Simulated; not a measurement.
# Ti3Al (P6_3/mmc): the equilibrium volume

At what volume is Ti3Al (P6_3/mmc) free of pressure?

Method: DFT PBE, scalar-relativistic, plane waves, PAW.

## (1) The structure to begin with

It takes space group P6_3/mmc (No. 194, hexagonal). The conventional cell has a = 5.801 Å, b = 5.801 Å, c = 4.694 Å, α = 90.00°, β = 90.00°, γ = 120.00°. Around Ti (site symmetry mm2) lie 4 Al at 2.88 to 2.90 Å and 8 Ti at 2.88 to 2.90 Å. Al (site symmetry -6m2) has 12 Ti at 2.88 to 2.90 Å as nearest neighbours.

As a file:

```cif
data_structure
_symmetry_space_group_name_H-M 'P6_3/mmc'
_symmetry_Int_Tables_number 194
_cell_length_a 5.8012
_cell_length_b 5.8012
_cell_length_c 4.6941
_cell_angle_alpha 90.000
_cell_angle_beta 90.000
_cell_angle_gamma 120.000
_cell_volume 136.81
loop_
_atom_site_label
_atom_site_type_symbol
_atom_site_symmetry_multiplicity
_atom_site_Wyckoff_symbol
_atom_site_fract_x
_atom_site_fract_y
_atom_site_fract_z
_atom_site_occupancy
Ti1 Ti 6 h 0.83330 0.16670 0.25000 1
Al1 Al 2 c 0.33333 0.66667 0.25000 1
```

## (2) Relaxing cell and atoms

Input file input.yaml:

```yaml
crystal:
  lattice:
    - [5.8012482821, 0.0, 0.0]
    - [-2.9006241411, 5.024028386, 0.0]
    - [0.0, 0.0, 4.694139982]
  atoms:
    - { symbol: Ti, position: [0.8333, 0.1667, 0.25] }
    - { symbol: Ti, position: [0.6666, 0.8333, 0.75] }
    - { symbol: Ti, position: [0.8333, 0.6666, 0.25] }
    - { symbol: Ti, position: [0.1667, 0.8333, 0.75] }
    - { symbol: Ti, position: [0.3334, 0.1667, 0.25] }
    - { symbol: Ti, position: [0.1667, 0.3334, 0.75] }
    - { symbol: Al, position: [0.3333333333, 0.6666666667, 0.25] }
    - { symbol: Al, position: [0.6666666667, 0.3333333333, 0.75] }
basis:
  ecutwfc: 420
  ecutrho_ratio: 4
kpoints:
  mp_grid: { grid: [6, 6, 6] }
hamiltonian:
  xc: pbe
scf:
  occupations: { method: gaussian, width: 0.05 }
output:
  forces: true
  stress: true
  eigenvalues: true
relax:
  f_tol: 0.01
  max_steps: 60
  cell: { stress_tol: 0.04 }
```

Launch:

```sh
dft run input.yaml --threads 8 --pin off --max-ram 12288MiB --backend cpu --events-out ev --progress --plain --runs-dir out
```

Standard output:

```text
Warning: RAYON_NUM_THREADS=8 ignored (pool sized by the plan → 8); use --threads N
Engine: dft, x86_64-unknown-linux-gnu
Pseudopotentials: kind: paw
Pseudopotential: Ti, paw, valence charge 12, recommended cutoff 420 eV (normal), Ti.paw
Pseudopotential: Al, paw, valence charge 3, recommended cutoff 420 eV (normal), Al.paw
Functional definition: PBE
  parameter kappa = 0.804
  parameter beta = 0.06672455060314922
  exchange = pbe_x(kappa = kappa, mu = beta*pi^2/3)
  correlation = pbe_c(beta = beta)
Crystal: 8 atoms, lattice volume = 136.814 Å³
Basis set: ecut = 420 eV, 2691 PW (Γ), exchange–correlation on 80×80×64 points (8 copies of the dense FFT grid, shifted against one another)
Bands: 47, of which v1, the nominal top of the filled ones, is band 39 counted from 1 (38 counted from 0)
Symmetry: 24 space group operations
Space group: P63/mmc (ITA 194), of the structure as read, at distance tolerance 5.2e-5 Å
k-points: 28 of 216
Non-local potential: Ti, projectors of the file, l = 0: 3, l = 1: 2, l = 2: 3, l = 3: 1
Non-local potential: Al, projectors of the file, l = 0: 2, l = 1: 2, l = 2: 1
PAW form: soft (Blöchl's): semilocal exchange-correlation on the pseudo side does not see the compensation charge
PAW one-centre angular grid: Ti, 590 points (default); XC on 64 Gauss nodes
PAW one-centre angular grid: Al, 110 points (default); XC on 64 Gauss nodes
Initial density: superposition of atomic densities (neutral atoms: chi_scale 0, normalization atom), corrected by the library's trained network
Initial wavefunctions: pseudopotential atomic-orbital guess
Functional: x = pbe(κ = 0.804, μ = 0.2195149727645171), c = pbe(β = 0.06672455060314922)
SCF iter   1: F=—  HF=-16075.193300 eV  |F-HF|=—  |Δ(HF+E_count)|=         —  Δρ=4.52e-3  dr2=1.76e-2  ethr=1.77e-3  ⟨swp⟩=7.0  Hψ=5392  notcnv=0
preconditioner: auto → Kerker (q_TF=auto, 2.484 Å⁻¹)  [metal: Δε(μ)=0.005 eV  Ē_g=2.904 eV  σ=0.050 eV  W_gap=0.05  n_scr=26 (ndim 8)  ℏωp=17.4 eV  f_vac=0.000  D(μ)=7.66/eV (n_scr^D=70)]
SCF iter   2: F=—  HF=-16075.191512 eV  |F-HF|=—  |Δ(HF+E_count)|=   1.79e-3  Δρ=2.68e-3  dr2=8.38e-3  ethr=2.25e-5  ⟨swp⟩=1.9  Hψ=1677  notcnv=0
SCF iter   3: F=—  HF=-16075.190775 eV  |F-HF|=—  |Δ(HF+E_count)|=   7.37e-4  Δρ=6.74e-4  dr2=7.10e-4  ethr=1.07e-5  ⟨swp⟩=2.0  Hψ=1594  notcnv=0
SCF iter   4: F=—  HF=-16075.190627 eV  |F-HF|=—  |Δ(HF+E_count)|=   1.48e-4  Δρ=1.60e-4  dr2=4.85e-5  ethr=9.10e-7  ⟨swp⟩=2.5  Hψ=1965  notcnv=0
SCF iter   5: F=—  HF=-16075.190733 eV  |F-HF|=—  |Δ(HF+E_count)|=   1.06e-4  Δρ=5.65e-5  dr2=5.90e-6  ethr=6.22e-8  ⟨swp⟩=2.0  Hψ=1588  notcnv=0
SCF iter   6: F=—  HF=-16075.190731 eV  |F-HF|=—  |Δ(HF+E_count)|=   1.53e-6  Δρ=1.25e-5  dr2=2.40e-7  ethr=7.56e-9  ⟨swp⟩=2.0  Hψ=1668  notcnv=0
SCF iter   7: F=-16075.190731 eV  HF=-16075.190731 eV  |F-HF|=5.56e-9  |Δ(HF+E_count)|=   8.05e-8  Δρ=2.99e-6  dr2=9.55e-9  ethr=1.28e-10  ⟨swp⟩=12.5  Hψ=4955  notcnv=0
SCF 1 converged in 7 iterations: F = -16075.190731 eV  dr2 = 9.55e-9
relax step   1: F+E_penalty+E_count = -16075.19073112 eV  Δ(F+E_penalty+E_count) = +0.000e0 eV  max|allowed force component| = 3.318e-1 eV/Å  Δτ_max = 0.0000 Å  P = -2.531 GPa  Ω = 136.814 Å³  (7 SCF iters, dr2 threshold 1.00e-7 eV, accepted)
Crystal: 8 atoms, lattice volume = 129.942 Å³
Basis set: ecut = 420 eV, 2583 PW (Γ), exchange–correlation on 80×80×64 points (8 copies of the dense FFT grid, shifted against one another)
Initial density: handed on by an earlier stage of this run
Initial wavefunctions: those handed on with the density
iter 1 solved again at ethr=3.32e-4 eV; its pass at ethr=3.10e-3 eV (dr2=2.59e-1 eV) is discarded
SCF iter   1: F=—  HF=-16075.255784 eV  |F-HF|=—  |Δ(HF+E_count)|=         —  Δρ=8.61e-3  dr2=2.61e-1  ethr=3.32e-4  ⟨swp⟩=1.0  Hψ=6768  notcnv=0
preconditioner: auto → Kerker (q_TF=auto, 2.506 Å⁻¹)  [metal: Δε(μ)=0.051 eV  Ē_g=3.056 eV  σ=0.050 eV  W_gap=0.49  n_scr=26 (ndim 8)  ℏωp=17.8 eV  f_vac=0.000  D(μ)=5.54/eV (n_scr^D=46)]
SCF iter   2: F=—  HF=-16075.215935 eV  |F-HF|=—  |Δ(HF+E_count)|=   3.98e-2  Δρ=5.10e-3  dr2=1.13e-1  ethr=3.32e-4  ⟨swp⟩=2.0  Hψ=1481  notcnv=0
SCF iter   3: F=—  HF=-16075.188788 eV  |F-HF|=—  |Δ(HF+E_count)|=   2.71e-2  Δρ=6.89e-4  dr2=8.03e-4  ethr=1.44e-4  ⟨swp⟩=2.1  Hψ=1953  notcnv=0
SCF iter   4: F=—  HF=-16075.188613 eV  |F-HF|=—  |Δ(HF+E_count)|=   1.74e-4  Δρ=2.68e-4  dr2=1.12e-4  ethr=1.03e-6  ⟨swp⟩=2.0  Hψ=1690  notcnv=0
SCF iter   5: F=—  HF=-16075.188620 eV  |F-HF|=—  |Δ(HF+E_count)|=   6.09e-6  Δρ=6.37e-5  dr2=7.86e-6  ethr=1.43e-7  ⟨swp⟩=2.0  Hψ=1672  notcnv=0
SCF iter   6: F=-16075.188618 eV  HF=-16075.188618 eV  |F-HF|=2.34e-7  |Δ(HF+E_count)|=   1.74e-6  Δρ=1.48e-5  dr2=3.47e-7  ethr=1.03e-9  ⟨swp⟩=7.2  Hψ=5248  notcnv=0
SCF 2 converged in 6 iterations: F = -16075.188618 eV  dr2 = 3.47e-7
relax step   2: F+E_penalty+E_count = -16075.18861757 eV  Δ(F+E_penalty+E_count) = +2.114e-3 eV  max|allowed force component| = 3.377e-1 eV/Å  Δτ_max = 0.0575 Å  P = +3.361 GPa  Ω = 129.942 Å³  energy of the carried Pulay correction = +1.220e-3 eV  (6 SCF iters, dr2 threshold 8.00e-7 eV, rejected (line search))
Crystal: 8 atoms, lattice volume = 133.790 Å³
Basis set: ecut = 420 eV, 2667 PW (Γ), exchange–correlation on 80×80×64 points (8 copies of the dense FFT grid, shifted against one another)
iter 1 solved again at ethr=9.22e-5 eV; its pass at ethr=3.10e-3 eV (dr2=7.19e-2 eV) is discarded
SCF iter   1: F=—  HF=-16075.267694 eV  |F-HF|=—  |Δ(HF+E_count)|=         —  Δρ=4.31e-3  dr2=7.07e-2  ethr=9.22e-5  ⟨swp⟩=1.0  Hψ=6406  notcnv=0
preconditioner: auto → Kerker (q_TF=auto, 2.494 Å⁻¹)  [metal: Δε(μ)=0.013 eV  Ē_g=2.937 eV  σ=0.050 eV  W_gap=0.14  n_scr=26 (ndim 8)  ℏωp=17.6 eV  f_vac=0.000  D(μ)=6.76/eV (n_scr^D=70)]
SCF iter   2: F=—  HF=-16075.257239 eV  |F-HF|=—  |Δ(HF+E_count)|=   1.05e-2  Δρ=2.54e-3  dr2=2.94e-2  ethr=9.07e-5  ⟨swp⟩=1.1  Hψ=1321  notcnv=0
SCF iter   3: F=—  HF=-16075.250302 eV  |F-HF|=—  |Δ(HF+E_count)|=   6.94e-3  Δρ=3.77e-4  dr2=2.93e-4  ethr=3.77e-5  ⟨swp⟩=2.0  Hψ=1916  notcnv=0
SCF iter   4: F=—  HF=-16075.250221 eV  |F-HF|=—  |Δ(HF+E_count)|=   8.13e-5  Δρ=1.49e-4  dr2=3.11e-5  ethr=3.76e-7  ⟨swp⟩=2.1  Hψ=1751  notcnv=0
SCF iter   5: F=—  HF=-16075.250286 eV  |F-HF|=—  |Δ(HF+E_count)|=   6.56e-5  Δρ=3.70e-5  dr2=2.27e-6  ethr=3.99e-8  ⟨swp⟩=2.0  Hψ=1683  notcnv=0
SCF iter   6: F=—  HF=-16075.250287 eV  |F-HF|=—  |Δ(HF+E_count)|=   1.00e-6  Δρ=9.00e-6  dr2=1.01e-7  ethr=2.91e-9  ⟨swp⟩=2.2  Hψ=1898  notcnv=0
SCF iter   7: F=—  HF=-16075.250287 eV  |F-HF|=—  |Δ(HF+E_count)|=   2.11e-8  Δρ=1.85e-6  dr2=2.89e-9  ethr=1.29e-10  ⟨swp⟩=3.0  Hψ=2385  notcnv=0
SCF iter   8: F=—  HF=-16075.250287 eV  |F-HF|=—  |Δ(HF+E_count)|=  5.13e-10  Δρ=3.37e-7  dr2=7.89e-11  ethr=3.70e-12  ⟨swp⟩=2.0  Hψ=2229  notcnv=0
SCF iter   9: F=-16075.250287 eV  HF=-16075.250287 eV  |F-HF|=3.64e-12  |Δ(HF+E_count)|=  1.82e-12  Δρ=8.54e-8  dr2=8.32e-12  ethr=1.00e-12  ⟨swp⟩=4.4  Hψ=4074  notcnv=0
SCF 3 converged in 9 iterations: F = -16075.250287 eV  dr2 = 8.32e-12
relax step   3: F+E_penalty+E_count = -16075.25028731 eV  Δ(F+E_penalty+E_count) = -5.956e-2 eV  max|allowed force component| = 2.904e-2 eV/Å  Δτ_max = 0.0289 Å  P = -0.205 GPa  Ω = 133.790 Å³  energy of the carried Pulay correction = +5.291e-4 eV  (9 SCF iters, accepted)
Crystal: 8 atoms, lattice volume = 133.538 Å³
iter 1 solved again at ethr=7.89e-7 eV; its pass at ethr=3.10e-3 eV (dr2=6.15e-4 eV) is discarded
SCF iter   1: F=—  HF=-16075.250787 eV  |F-HF|=—  |Δ(HF+E_count)|=         —  Δρ=4.11e-4  dr2=6.32e-4  ethr=7.89e-7  ⟨swp⟩=2.0  Hψ=5375  notcnv=0
preconditioner: auto → Kerker (q_TF=auto, 2.494 Å⁻¹)  [metal: Δε(μ)=0.030 eV  Ē_g=2.960 eV  σ=0.050 eV  W_gap=0.30  n_scr=26 (ndim 8)  ℏωp=17.6 eV  f_vac=0.000  D(μ)=6.43/eV (n_scr^D=58)]
SCF iter   2: F=—  HF=-16075.250702 eV  |F-HF|=—  |Δ(HF+E_count)|=   8.51e-5  Δρ=2.43e-4  dr2=2.68e-4  ethr=7.89e-7  ⟨swp⟩=1.1  Hψ=1320  notcnv=0
SCF iter   3: F=—  HF=-16075.250637 eV  |F-HF|=—  |Δ(HF+E_count)|=   6.49e-5  Δρ=3.43e-5  dr2=2.34e-6  ethr=3.44e-7  ⟨swp⟩=2.0  Hψ=1729  notcnv=0
SCF iter   4: F=—  HF=-16075.250701 eV  |F-HF|=—  |Δ(HF+E_count)|=   6.40e-5  Δρ=1.39e-5  dr2=2.59e-7  ethr=3.00e-9  ⟨swp⟩=2.3  Hψ=1925  notcnv=0
iter 5 did not close the SCF: its close was put off for the readings that it lacked (scf_convergence_deferred on its scf_iter line)
SCF iter   5: F=-16075.250701 eV  HF=-16075.250701 eV  |F-HF|=1.10e-8  |Δ(HF+E_count)|=   4.50e-8  Δρ=3.32e-6  dr2=1.87e-8  ethr=3.32e-10  ⟨swp⟩=2.1  Hψ=1718  notcnv=0
SCF iter   6: F=-16075.250701 eV  HF=-16075.250701 eV  |F-HF|=5.46e-10  |Δ(HF+E_count)|=   4.29e-9  Δρ=7.87e-7  dr2=7.95e-10  ethr=2.40e-11  ⟨swp⟩=1.8  Hψ=3393  notcnv=0
SCF 4 converged in 6 iterations: F = -16075.250701 eV  dr2 = 7.95e-10
relax step   4: F+E_penalty+E_count = -16075.25070133 eV  Δ(F+E_penalty+E_count) = -4.140e-4 eV  max|allowed force component| = 4.390e-3 eV/Å  Δτ_max = 0.0028 Å  P = +0.010 GPa  Ω = 133.538 Å³  energy of the carried Pulay correction = +5.737e-4 eV  (6 SCF iters, dr2 threshold 1.71e-7 eV, accepted)
Initial wavefunctions: pseudopotential atomic-orbital guess (no wavefunctions were taken with the density)
iter 1 solved again at ethr=8.74e-7 eV; its pass at ethr=3.10e-3 eV (dr2=6.82e-4 eV) is discarded
SCF iter   1: F=—  HF=-16075.250100 eV  |F-HF|=—  |Δ(HF+E_count)|=         —  Δρ=2.34e-5  dr2=9.49e-8  ethr=8.74e-7  ⟨swp⟩=2.9  Hψ=8199  notcnv=0
eigensolver tolerance schedule: the retry pair's looser diagonalisation over-reported the residual by 7180.93 of it (diagonalisation noise at an unbounded share of the residual, at the tolerance the schedule requests for it); recorded, not acted on — ethr = c·dr2/N_el stays at c = 1.0e-1
preconditioner: auto → Kerker (q_TF=auto, 2.494 Å⁻¹)  [metal: Δε(μ)=0.030 eV  Ē_g=2.959 eV  σ=0.050 eV  W_gap=0.31  n_scr=26 (ndim 8)  ℏωp=17.6 eV  f_vac=0.000  D(μ)=6.43/eV (n_scr^D=58)]
SCF iter   2: F=—  HF=-16075.250169 eV  |F-HF|=—  |Δ(HF+E_count)|=   6.95e-5  Δρ=1.23e-5  dr2=2.79e-8  ethr=1.22e-10  ⟨swp⟩=3.0  Hψ=2478  notcnv=0
SCF iter   3: F=—  HF=-16075.250169 eV  |F-HF|=—  |Δ(HF+E_count)|=   6.31e-8  Δρ=2.46e-6  dr2=1.17e-9  ethr=3.58e-11  ⟨swp⟩=3.0  Hψ=2442  notcnv=0
SCF iter   4: F=—  HF=-16075.250169 eV  |F-HF|=—  |Δ(HF+E_count)|=   2.95e-9  Δρ=3.67e-7  dr2=8.52e-11  ethr=1.50e-12  ⟨swp⟩=3.0  Hψ=2448  notcnv=0
iter 5 did not close the SCF: its close was put off for the readings that it lacked (scf_convergence_deferred on its scf_iter line)
SCF iter   5: F=-16075.250169 eV  HF=-16075.250169 eV  |F-HF|=5.46e-12  |Δ(HF+E_count)|=  6.37e-11  Δρ=9.92e-8  dr2=9.42e-12  ethr=1.00e-12  ⟨swp⟩=1.0  Hψ=1316  notcnv=0
iter 6 did not close the SCF: its close was put off for the readings that it lacked (scf_convergence_deferred on its scf_iter line)
SCF iter   6: F=-16075.250169 eV  HF=-16075.250169 eV  |F-HF|=3.64e-12  |Δ(HF+E_count)|=  1.82e-12  Δρ=1.78e-8  dr2=7.02e-13  ethr=1.00e-12  ⟨swp⟩=1.0  Hψ=1316  notcnv=0
iter 7 did not close the SCF: its close was put off for the readings that it lacked (scf_convergence_deferred on its scf_iter line)
SCF iter   7: F=-16075.250169 eV  HF=-16075.250169 eV  |F-HF|=1.82e-12  |Δ(HF+E_count)|=  3.64e-12  Δρ=4.57e-9  dr2=4.88e-14  ethr=1.00e-12  ⟨swp⟩=1.0  Hψ=1316  notcnv=0
iter 8 did not close the SCF: its close was put off for the readings that it lacked (scf_convergence_deferred on its scf_iter line)
SCF iter   8: F=-16075.250169 eV  HF=-16075.250169 eV  |F-HF|=7.28e-12  |Δ(HF+E_count)|=  3.64e-12  Δρ=1.38e-9  dr2=1.98e-15  ethr=1.00e-12  ⟨swp⟩=1.0  Hψ=1316  notcnv=0
SCF iter   9: F=-16075.250169 eV  HF=-16075.250169 eV  |F-HF|=9.09e-12  |Δ(HF+E_count)|=  3.64e-12  Δρ=4.76e-10  dr2=2.19e-16  ethr=1.00e-12  ⟨swp⟩=1.4  Hψ=2836  notcnv=0
SCF 5 converged in 9 iterations: F = -16075.250169 eV  dr2 = 2.19e-16
relax step   5: F+E_penalty+E_count = -16075.25016924 eV  Δ(F+E_penalty+E_count) = +5.321e-4 eV  max|allowed force component| = 4.378e-3 eV/Å  Δτ_max = 0.0000 Å  P = +0.009 GPa  Ω = 133.538 Å³  stress off target by 1.04e-2 GPa  SCF on the basis re-selected at this cell (its energy is not comparable with the rows above)  (9 SCF iters)
basis re-selected at this cell: Δ(F+E_penalty+E_count) = +5.321e-4 eV, ΔP = -0.001 GPa vs the last step (what re-selecting the basis moved, of the pressure what is left beyond the Pulay correction that the steps carried, after the strain that the cell walked since its last selection, with what the two solves' SCF thresholds leave and, on support functions, any second-order correction that the steps lacked; it is no measure of the basis error at this ecutwfc). This SCF's stress stands 1.04e-2 GPa from its target on what of the cell is left free (relax.cell.stress_tol is 4.00e-2 GPa) and its largest allowed force component is 4.38e-3 eV/Å (relax.f_tol is 1.00e-2 eV/Å): within both
SCF converged after 9 iterations
Free energy (F): -16075.250169 eV
Harris-Foulkes:  -16075.250169 eV  (|F-HF|=9.09e-12)
Internal energy: -16075.242134 eV  (E = F + TS)
E sigma→0 (E₀):  -16075.246151 eV
Entropy (-TS):   -0.008036 eV (-1.004 meV/atom)
Fermi energy:    12.088685 eV
--- Per-component energies (eV) ---
  E_band       = -973.221040
  E_kinetic    = 1682.934006
  E_local      = -5614.267205  (includes V_loc(G=0)·N_el)
  E_nonlocal   = 70.731565
  E_hartree    = 2356.565866
  E_xc         = -665.730805
  E_vxc        = -791.471653  (∫ρ·V_xc dr)
  E_paw        = -7221.592552  (= ΣΔE_a)
  E_vpaw       = -1034.280155  (= ΣTr[D̂ρ^β])
  E_aug_tail   = 0.000669  (compensation charges beyond the density's cutoff)
  E_ewald      = -6683.883679
  E_smearing   = -0.008036  (= −TS)
  E_closure    = -0.000000  (closes the sum)
  Σ components = -16075.250169   (vs F -16075.250169, Δ=0.00e0)
--- Forces (eV/Å), atoms counted from 1 ---
  atom   1  Ti     0.00379163    -0.00218910     0.00000000
  atom   2  Ti     0.00379163     0.00218910     0.00000000
  atom   3  Ti    -0.00000000     0.00437820     0.00000000
  atom   4  Ti    -0.00379163     0.00218910     0.00000000
  atom   5  Ti    -0.00379163    -0.00218910     0.00000000
  atom   6  Ti     0.00000000    -0.00437820     0.00000000
  atom   7  Al    -0.00000000     0.00000000     0.00000000
  atom   8  Al     0.00000000    -0.00000000     0.00000000
  max |Σ_I F_I| component: 3.90e-18 eV/Å
--- Stress (GPa, compression-positive) ---
        0.008755       0.000000      -0.000000
        0.000000       0.008755       0.000000
       -0.000000       0.000000       0.010441
  P = ⅓ Tr σ = 0.0093 GPa (0.093 kbar)
--- Band table (eV; the first three rows and the last of 28) ---
  k-point 0: bands = ["-44.4516", "-44.3582", "-44.3571", "-44.3571", "-44.3122", "-44.3122", "-20.9592", "-20.9498", "-20.8249", "-20.8095", "-20.8095", "-20.7656", "-20.7656", "-20.7577", "-20.7577", "-20.6168", "-20.5370", "-20.5370", "-20.4755", "-20.4458", "-20.3773", "-20.3773", "-20.3756", "-20.3756", "4.5038", "7.2453", "9.7640", "9.9564", "9.9849", "9.9849", "10.1348", "10.1348", "10.2979", "10.9135", "10.9135", "11.2289", "11.2289", "11.6474", "11.8417", "12.1277", "12.8667", "12.8667", "12.8811", "13.0792", "13.0792", "14.1252", "14.1252"]
  k-point 1: bands = ["-44.4454", "-44.3645", "-44.3541", "-44.3541", "-44.3152", "-44.3152", "-20.9498", "-20.9471", "-20.8628", "-20.8628", "-20.8111", "-20.7878", "-20.7878", "-20.6922", "-20.6922", "-20.6055", "-20.5250", "-20.5250", "-20.5032", "-20.4574", "-20.3776", "-20.3776", "-20.3767", "-20.3767", "4.7071", "7.1317", "9.6667", "9.7792", "10.1110", "10.1110", "10.1413", "10.1413", "10.1516", "11.0237", "11.0237", "11.1908", "11.1908", "11.6491", "11.8756", "12.4778", "12.9518", "12.9518", "12.9739", "12.9739", "13.0303", "14.0208", "14.1209"]
  k-point 2: bands = ["-44.4284", "-44.3817", "-44.3459", "-44.3459", "-44.3234", "-44.3234", "-20.9406", "-20.9365", "-20.8972", "-20.8972", "-20.8456", "-20.8456", "-20.7607", "-20.6037", "-20.6037", "-20.5773", "-20.5745", "-20.5159", "-20.5159", "-20.4890", "-20.3794", "-20.3794", "-20.3793", "-20.3793", "5.2766", "6.7631", "9.1409", "9.1761", "10.1882", "10.1882", "10.3165", "10.3165", "10.8126", "11.2420", "11.2420", "11.2980", "11.2980", "11.7210", "11.9320", "12.6740", "12.6891", "12.6891", "12.9713", "12.9713", "13.4609", "13.7753", "13.9664"]
  k-point 27: bands = ["-44.3778", "-44.3778", "-44.3622", "-44.3622", "-44.3347", "-44.3347", "-20.8743", "-20.8743", "-20.8264", "-20.8264", "-20.7767", "-20.7767", "-20.6628", "-20.6628", "-20.6616", "-20.6616", "-20.5695", "-20.5695", "-20.5092", "-20.5092", "-20.4802", "-20.4802", "-20.4118", "-20.4118", "6.9353", "6.9353", "8.4290", "8.4290", "9.2437", "9.2437", "10.6642", "10.6642", "11.0706", "11.0706", "11.7159", "11.7159", "11.8324", "11.8324", "12.0433", "12.0433", "12.7172", "12.7172", "13.0162", "13.0162", "13.0695", "13.0695", "13.6380"]
--- Relaxed structure (4 steps of the walk, 3 accepted, 1 SCFs on fresh bases) ---
  F+E_penalty+E_count = -16075.25016924 eV   max|allowed force component| = 4.378e-3 eV/Å   (the final SCF, on the basis selected at the relaxed cell)
  cell:  # Å, volume = 133.5384 Å³
    - [5.757572765969551, 2.8650071048447763e-11, 0.0]
    - [-2.878786383009587, 4.986204279452742, 0.0]
    - [0.0, 0.0, 4.651540216812637]
  atoms:
    - { symbol: Ti, position: [0.8301423937063876, 0.16985760629361252, 0.25] }
    - { symbol: Ti, position: [0.6602847874127749, 0.8301423937063875, 0.75] }
    - { symbol: Ti, position: [0.8301423937063875, 0.660284787412775, 0.25] }
    - { symbol: Ti, position: [0.16985760629361246, 0.8301423937063875, 0.75] }
    - { symbol: Ti, position: [0.339715212587225, 0.16985760629361252, 0.25] }
    - { symbol: Ti, position: [0.1698576062936125, 0.33971521258722504, 0.75] }
    - { symbol: Al, position: [0.33333333333333326, 0.6666666666666667, 0.25] }
    - { symbol: Al, position: [0.6666666666666669, 0.3333333333333333, 0.75] }
```

Run time: 22 s. Hardware: 8 threads of an x86-64 CPU, shared host; peak memory 0.76 GiB.

The steps of the relaxation:

```csv
step,energy from step 1 (meV/atom),largest force component (eV/Å),pressure (GPa),volume (Å³/atom)
1,0.0,0.332,-2.53,17.102
2,0.3,0.338,3.36,16.243
3,-7.4,0.029,-0.20,16.724
4,-7.5,0.004,0.01,16.692
5,-7.4,0.004,0.01,16.692
```

Step 1 is the start. Step 2 was tried and not accepted. Step 5 repeats the geometry before it on a plane-wave basis chosen anew for the final cell, which shifts the energy by +0.1 meV/atom. The run keeps the 24 symmetry operations that it found, so it can't reach a distortion that breaks them.

This gives: volume 16.692 Å³/atom, pressure 0.01 GPa, metallic.

## (3) The cell, before and after

How the cell compares, before and after:

| cell as typed | before | after | change |
| --- | --- | --- | --- |
| a (Å) | 5.801 | 5.758 | -0.8 % |
| b (Å) | 5.801 | 5.758 | -0.8 % |
| c (Å) | 4.694 | 4.652 | -0.9 % |
| volume (Å³/atom) | 17.102 | 16.692 | -2.4 % |
| shortest distance (Å) | 2.883 | 2.824 | -2.1 % |
| space group | P6_3/mmc | P6_3/mmc | same |

## (4) What came out

| quantity | value |
| --- | --- |
| volume | 16.692 Å³/atom |
| pressure | 0.01 GPa |
| conventional cell | a = 5.758 Å, b = 5.758 Å, c = 4.652 Å, α = 90.00°, β = 90.00°, γ = 120.00° |
| gap on the mesh | none (metal) |

In words: Over the one relaxation shown the cell moved from 17.10 to 16.69 Å³/atom, a change of -2.4 %, where the pressure is zero within 0.01 GPa.
